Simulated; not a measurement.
The system is NiRh.

```
Rh Ni
1.0
     1.31413    0.75871    4.11171
    -1.31413    0.75871    4.11171
     0.00000   -1.51742    4.11171
Rh Ni
1 1
Direct
  0.50000 0.50000 0.50000
  0.00000 0.00000 0.00000
```

The cell comes from a database or a generator and needn't be the stable form of this composition.

Alike in all runs: program unnamed; functional PBEsol; potentials or basis built-in PAW; cutoff 420 eV (not typed: the program's choice for these potentials); k mesh 12 × 12 × 12; occupations fermi-dirac, width 0.05 eV.

The same cell was started in several ways:

| start | free energy over the lowest (meV/atom) | net moment (μB) | site or absolute moments (μB) | gap |
| --- | --- | --- | --- | --- |
| collinear spin, ferrimagnetic start of up to 0.6 μB | 0.0 | -0.99 | Rh -0.34; Ni -0.67 | none (metal or under the smearing width) |
| collinear spin, ferromagnetic start of up to 2.5 μB | 0.0 | 0.99 | Rh +0.34; Ni +0.67 | none (metal or under the smearing width) |
| no spin polarisation | 3.1 | - | - | none (metal or under the smearing width) |
| collinear spin, random start of up to 0.33 μB | 0.0 | -0.99 | Rh -0.34; Ni -0.67 | none (metal or under the smearing width) |
| collinear spin, antiferromagnetic start of up to 1 μB | 0.0 | -0.99 | Rh -0.34; Ni -0.67 | none (metal or under the smearing width) |
| collinear spin, ferromagnetic start of up to 1 μB | 0.0 | 0.99 | Rh +0.34; Ni +0.67 | none (metal or under the smearing width) |

Allowing spin polarisation gains 3 meV/atom. A still lower state may exist.

Caveats: the starting moments weren't kept (some runs).

Cost: 6 timed runs behind this (PBEsol single point; inputs of 2 atoms) needed 3.7 to 10 s of wall time each (median 9.1 s), on 2 threads of AMD EPYC 7R13 (Zen 3). Launch command: `dft run input.yaml --threads 2 --pin off --max-ram 5632MiB --backend cpu --events-out ev --progress --plain --runs-dir out`. The hosts were shared, so the times are rough. The program was a development build.
